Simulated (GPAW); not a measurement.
Crystal: IrPt3.

```
Pt Ir
1.0
     3.95125    0.00000    0.00000
     0.00000    3.95125    0.00000
     0.00000    0.00000    3.95125
Pt Ir
3 1
Direct
  0.50000 0.50000 0.00000
  0.50000 0.00000 0.50000
  0.00000 0.50000 0.50000
  0.00000 0.00000 0.00000
```

The cell comes from a database or a generator and needn't be the stable form of this composition.

- Program: GPAW 26.7.0
- Task: relaxation of cell and atoms
- Functional: PBEsol
- Dispersion: D4
- Potentials or basis: PAW data sets generated in the run's folder for this functional
- Cutoff: 600 eV
- Basis: pw
- k mesh: 6 × 6 × 6
- Occupations: fermi-dirac, width 0.05 eV
- Spin: no spin polarisation

At the start: pressure -16.2 GPa; volume 15.42 Å³/atom.

Question: How do energy, volume and symmetry change on relaxing?

Answer: Over 4 steps the energy falls by 47.0 meV/atom and the volume is 14.55 Å³/atom (-5.6 %); space group Pm-3m (No. 221, to 0.05 Å).

The path:
```csv
step,energy change (eV),largest force (eV/Å),pressure (GPa),volume (Å³)
1,0.0000,0.0000,-16.20,61.69
2,-0.0905,0.0000,-12.08,60.67
3,-0.1870,0.0000,1.42,57.94
4,-0.1881,0.0000,-0.10,58.21
```

Final structure:
```
Pt Ir
1.0
     3.87550    0.00000    0.00000
     0.00000    3.87550    0.00000
     0.00000    0.00000    3.87550
Pt Ir
3 1
Direct
  0.50000 0.50000 0.00000
  0.50000 0.00000 0.50000
  0.00000 0.50000 0.50000
  0.00000 0.00000 0.00000
```

Caveat: the real-space grid changes only in steps as the cell moves; pairwise dispersion overbinds metals, which lowers pressure and volume.

Cost: the PBEsol+D4 cell relaxation behind this (4 atoms in its input) took 80 s of wall time on one thread of AMD EPYC 9R45 (Zen 5). The host was shared with other jobs, which can slow a run.
